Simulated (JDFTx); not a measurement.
# CoMo (P-6m2) in JDFTx: reference runs

Reference runs on CoMo: the cell as given.

Everything below comes from runs of JDFTx 1.7.0 (patched build). Logs are shortened: lines on timing, memory, paths and dates and some standing lists are left out, and cuts for length are marked. The log counts tension as positive stress, the text compression.

### 1 Starting point

The structure is hexagonal, space group P-6m2 (No. 187). The conventional cell has a = 2.695 Å, b = 2.695 Å, c = 4.184 Å, α = 90.00°, β = 90.00°, γ = 120.00°. Around Mo (site symmetry -6m2) lie 6 Co at 2.61 Å and 6 Mo at 2.69 Å. Around Co (site symmetry -6m2) lie 6 Mo at 2.61 Å and 6 Co at 2.69 Å.

The cell comes from a database or a generator and needn't be the stable form of this composition.

### 2 Single point, PBEsol, collinear spin, ferromagnetic start

Input file CoMo.in:

```
lattice \
    5.0926756666    -2.5463378332     0.0000000000 \
    0.0000000000     4.4103865004     0.0000000000 \
    0.0000000000     0.0000000000     7.9058922301
coords-type Lattice
ion Mo     0.3333333333     0.6666666667     0.0000000000 1
ion Co     0.6666666667     0.3333333333     0.5000000000 1

ion-species pseudo/Mo.upf
ion-species pseudo/Co.upf
elec-cutoff 48 384
elec-ex-corr gga-PBEsol
kpoint-folding 11 11 7
elec-smearing Fermi 0.0018374661
elec-n-bands 24
spintype z-spin
initial-magnetic-moments Mo 1 Co 2
elec-initial-magnetization 3 no
electronic-SCF nIterations 100 energyDiffThreshold 1e-09
electronic-minimize nIterations 30 energyDiffThreshold 1e-7
converge-empty-states yes
forces-output-coords Cartesian

dump-name run.$VAR
dump End Ecomponents EigStats BandEigs Kpoints Forces Stress
```

Potentials or basis: PseudoDojo-SR-PBEsol-0.4.1-standard with smoothed tails.

The run is started by

```
> jdftx -c 1 -i CoMo.in -o CoMo.out
```

The log of the run:

```text
*************** JDFTx 1.7.0 (patched build) ***************

Input parsed successfully to the following command list (including defaults):
[... the input with its defaults ...]

---------- Setting up symmetries ----------

Found 24 point-group symmetries of the bravais lattice
Found 12 space-group symmetries with basis
Applied RMS atom displacement 2.94026e-10 bohrs to make symmetries exact.

---------- Initializing the Grid ----------
R =
[      5.09268     -2.54634            0  ]
[            0      4.41039            0  ]
[            0            0      7.90589  ]
unit cell volume = 177.572
G =
[    1.23377   0.712317         -0  ]
[          0    1.42463          0  ]
[          0         -0   0.794747  ]
Minimum fftbox size, Smin = [  48  48  72  ]
Chosen fftbox size, S = [  48  48  72  ]

---------- Initializing tighter grid for wavefunction operations ----------
R =
[      5.09268     -2.54634            0  ]
[            0      4.41039            0  ]
[            0            0      7.90589  ]
unit cell volume = 177.572
G =
[    1.23377   0.712317         -0  ]
[          0    1.42463          0  ]
[          0         -0   0.794747  ]
Minimum fftbox size, Smin = [  32  32  52  ]
Chosen fftbox size, S = [  32  32  54  ]

---------- Exchange Correlation functional ----------
Initalized PBEsol GGA exchange.
Initalized PBEsol GGA correlation.

---------- Setting up pseudopotentials ----------
Width of ionic core gaussian charges (only for fluid interactions / plotting) set to 0

Reading pseudopotential file 'pseudo/Mo.upf':
  'Mo' pseudopotential, 'PBESOL' functional
  Generated using ONCVPSP code by D. R. Hamann
  14 valence electrons, 4 orbitals, 6 projectors, 1001 radial grid points, with lMax = 2
    4S    l: 0   occupation:  2.0   eigenvalue: -2.363064
    4P    l: 1   occupation:  6.0   eigenvalue: -1.413234
    4D    l: 2   occupation:  5.0   eigenvalue: -0.138516
    5S    l: 0   occupation:  1.0   eigenvalue: -0.151378
  Core radius for overlap checks: 1.35 bohrs.

Reading pseudopotential file 'pseudo/Co.upf':
[... 36 lines left out ...]
LCAOMinimize: Iter:   0  F: -188.6479083737444569  |grad|_K:  2.480e-02  alpha:  1.000e+00
	FillingsUpdate:  mu: +1.365248254  nElectrons: 31.000000  magneticMoment: [ Abs: 0.23813  Tot: +0.23723 ]
LCAOMinimize: Iter:   1  F: -202.6162319258201023  |grad|_K:  1.238e-02  alpha:  3.221e-01  linmin: -3.643e-02  cgtest:  8.420e-01
LCAOMinimize: Encountered beta<0, resetting CG.
[... 38 lines of inner loops ...]
LCAOMinimize: Iter:  16  F: -210.8429425808108135  |grad|_K:  1.470e-06  alpha:  6.914e-01  linmin:  1.718e-03  cgtest: -6.822e-03
	FillingsUpdate:  mu: +0.768643093  nElectrons: 31.000000  magneticMoment: [ Abs: 0.63640  Tot: +0.48950 ]
LCAOMinimize: Iter:  17  F: -210.8429426406675020  |grad|_K:  2.035e-06  alpha:  7.532e-01  linmin: -9.137e-06  cgtest:  1.565e-03
LCAOMinimize: Converged (|Delta F|<1.000000e-06 for 2 iters).

-------- Electronic minimization -----------
Will mix electronic density at each iteration.
	FillingsUpdate:  mu: +0.768643093  nElectrons: 31.000000  magneticMoment: [ Abs: 0.63640  Tot: +0.48950 ]
	FillingsUpdate:  mu: +0.763807040  nElectrons: 31.000000  magneticMoment: [ Abs: 0.63640  Tot: +0.48950 ]
SCF: Cycle:  0   F: -210.868830742533873   dF: -2.589e-02   |Residual|: 1.992e-01   |deigs|: 2.026e-01
	FillingsUpdate:  mu: +0.728304158  nElectrons: 31.000000  magneticMoment: [ Abs: 0.62978  Tot: +0.48917 ]
SCF: Cycle:  1   F: -210.292351717592794   dF: +5.765e-01   |Residual|: 4.768e-01   |deigs|: 4.692e-02
	FillingsUpdate:  mu: +0.750420459  nElectrons: 31.000000  magneticMoment: [ Abs: 0.53855  Tot: +0.41434 ]
SCF: Cycle:  2   F: -210.857996774346788   dF: -5.656e-01   |Residual|: 1.456e-01   |deigs|: 3.759e-02
	FillingsUpdate:  mu: +0.740493998  nElectrons: 31.000000  magneticMoment: [ Abs: 0.47294  Tot: +0.35110 ]
SCF: Cycle:  3   F: -210.908450366836917   dF: -5.045e-02   |Residual|: 2.365e-02   |deigs|: 1.005e-02
	FillingsUpdate:  mu: +0.741544247  nElectrons: 31.000000  magneticMoment: [ Abs: 0.46454  Tot: +0.34931 ]
SCF: Cycle:  4   F: -210.909928895126399   dF: -1.479e-03   |Residual|: 1.091e-02   |deigs|: 1.368e-03
	FillingsUpdate:  mu: +0.741579633  nElectrons: 31.000000  magneticMoment: [ Abs: 0.48420  Tot: +0.36789 ]
SCF: Cycle:  5   F: -210.909988228880621   dF: -5.933e-05   |Residual|: 8.156e-03   |deigs|: 3.338e-04
	FillingsUpdate:  mu: +0.741607038  nElectrons: 31.000000  magneticMoment: [ Abs: 0.51376  Tot: +0.39567 ]
SCF: Cycle:  6   F: -210.910009233230909   dF: -2.100e-05   |Residual|: 6.668e-03   |deigs|: 3.241e-04
	FillingsUpdate:  mu: +0.741772306  nElectrons: 31.000000  magneticMoment: [ Abs: 0.56607  Tot: +0.44046 ]
SCF: Cycle:  7   F: -210.910027693714738   dF: -1.846e-05   |Residual|: 5.371e-03   |deigs|: 4.957e-04
[... 5 lines left out ...]
SCF: Cycle: 10   F: -210.910047700648647   dF: +1.646e-07   |Residual|: 1.501e-03   |deigs|: 3.104e-04
	FillingsUpdate:  mu: +0.742021239  nElectrons: 31.000000  magneticMoment: [ Abs: 0.68201  Tot: +0.52056 ]
SCF: Cycle: 11   F: -210.910048434387335   dF: -7.337e-07   |Residual|: 4.354e-04   |deigs|: 1.426e-04
	FillingsUpdate:  mu: +0.742055898  nElectrons: 31.000000  magneticMoment: [ Abs: 0.69000  Tot: +0.52598 ]
SCF: Cycle: 12   F: -210.910048530529650   dF: -9.614e-08   |Residual|: 8.697e-05   |deigs|: 6.824e-05
	FillingsUpdate:  mu: +0.742053960  nElectrons: 31.000000  magneticMoment: [ Abs: 0.68928  Tot: +0.52515 ]
SCF: Cycle: 13   F: -210.910048541795703   dF: -1.127e-08   |Residual|: 2.568e-05   |deigs|: 9.277e-06
	FillingsUpdate:  mu: +0.742052698  nElectrons: 31.000000  magneticMoment: [ Abs: 0.68906  Tot: +0.52480 ]
SCF: Cycle: 14   F: -210.910048544195092   dF: -2.399e-09   |Residual|: 3.154e-05   |deigs|: 1.261e-05
	FillingsUpdate:  mu: +0.742052161  nElectrons: 31.000000  magneticMoment: [ Abs: 0.68922  Tot: +0.52483 ]
SCF: Cycle: 15   F: -210.910048545317210   dF: -1.122e-09   |Residual|: 2.551e-05   |deigs|: 1.458e-05
	FillingsUpdate:  mu: +0.742053554  nElectrons: 31.000000  magneticMoment: [ Abs: 0.68950  Tot: +0.52501 ]
SCF: Cycle: 16   F: -210.910048545857620   dF: -5.404e-10   |Residual|: 9.343e-06   |deigs|: 1.068e-05
	FillingsUpdate:  mu: +0.742053647  nElectrons: 31.000000  magneticMoment: [ Abs: 0.68959  Tot: +0.52507 ]
SCF: Cycle: 17   F: -210.910048546013229   dF: -1.556e-10   |Residual|: 3.319e-06   |deigs|: 6.100e-06
SCF: Converged (|Delta E|<1.000000e-09 for 2 iters).

Setting wave functions to eigenvectors of Hamiltonian
Converging empty states (this may take a while): |deigs|: 2.544e-04

# Stress tensor in Cartesian coordinates [Eh/a0^3]:
[  0.000250889            0            0  ]
[            0  0.000250889            0  ]
[            0            0  0.000188748  ]

# Ionic positions in lattice coordinates:
ion Mo   0.333333333333333   0.666666666666667   0.000000000000000 1
ion Co   0.666666666666667   0.333333333333333   0.500000000000000 1

# Forces in Cartesian coordinates:
force Mo   0.000000000000000  -0.000000000000000   0.000000000000000 1
force Co  -0.000000000000000  -0.000000000000000   0.000000000000000 1

# Energy components:
   Eewald =     -156.0904713776179733
       EH =       50.3999160232302188
     Eloc =     -158.9029071216349678
      Enl =      -10.3255160885187749
      Exc =      -38.0495314631711281
 Exc_core =       12.1807587860463364
       KE =       89.8783204622385483
-------------------------------------
     Etot =     -210.9094307794277938
       TS =        0.0006177665854377
-------------------------------------
        F =     -210.9100485460132290

IonicMinimize: Iter:   0  F: -210.910048546013229  |grad|_K:  3.931e-36
IonicMinimize: Converged (|grad|_K<1.000000e-04).

#--- Lowdin population analysis ---
# oxidation-state Mo -0.149
# magnetic-moments Mo -0.058
# oxidation-state Co +0.391
# magnetic-moments Co +0.602

Dumping 'run.eigStats' ...
	eMin: -2.745054 at state 0 ( [ +0.000000 +0.000000 +0.000000 ] spin 1 )
	HOMO: +0.741637 at state 110 ( [ +0.181818 +0.181818 +0.285714 ] spin -1 )
	mu  : +0.742054
	LUMO: +0.742143 at state 69 ( [ +0.000000 +0.090909 +0.142857 ] spin -1 )
	eMax: +1.524724 at state 64 ( [ +0.000000 +0.000000 +0.000000 ] spin -1 )
	HOMO-LUMO gap: +0.000506
	Optical gap  : +0.006831 at state 127 ( [ +0.272727 +0.363636 +0.428571 ] spin -1 )
Done!
```

Run time: 7.9 min. Hardware: 1 thread of Arm Neoverse V1, shared host; peak memory 0.39 GiB.

Results:

* Free energy: -5739.1548 eV
* Pressure: -6.8 GPa
* Band gap on the k mesh: none (metal or under the smearing width)
* Net moment: 0.53 μB per cell
* Absolute moment: 0.69 μB per cell
* Site moments: Mo -0.06; Co +0.60 μB
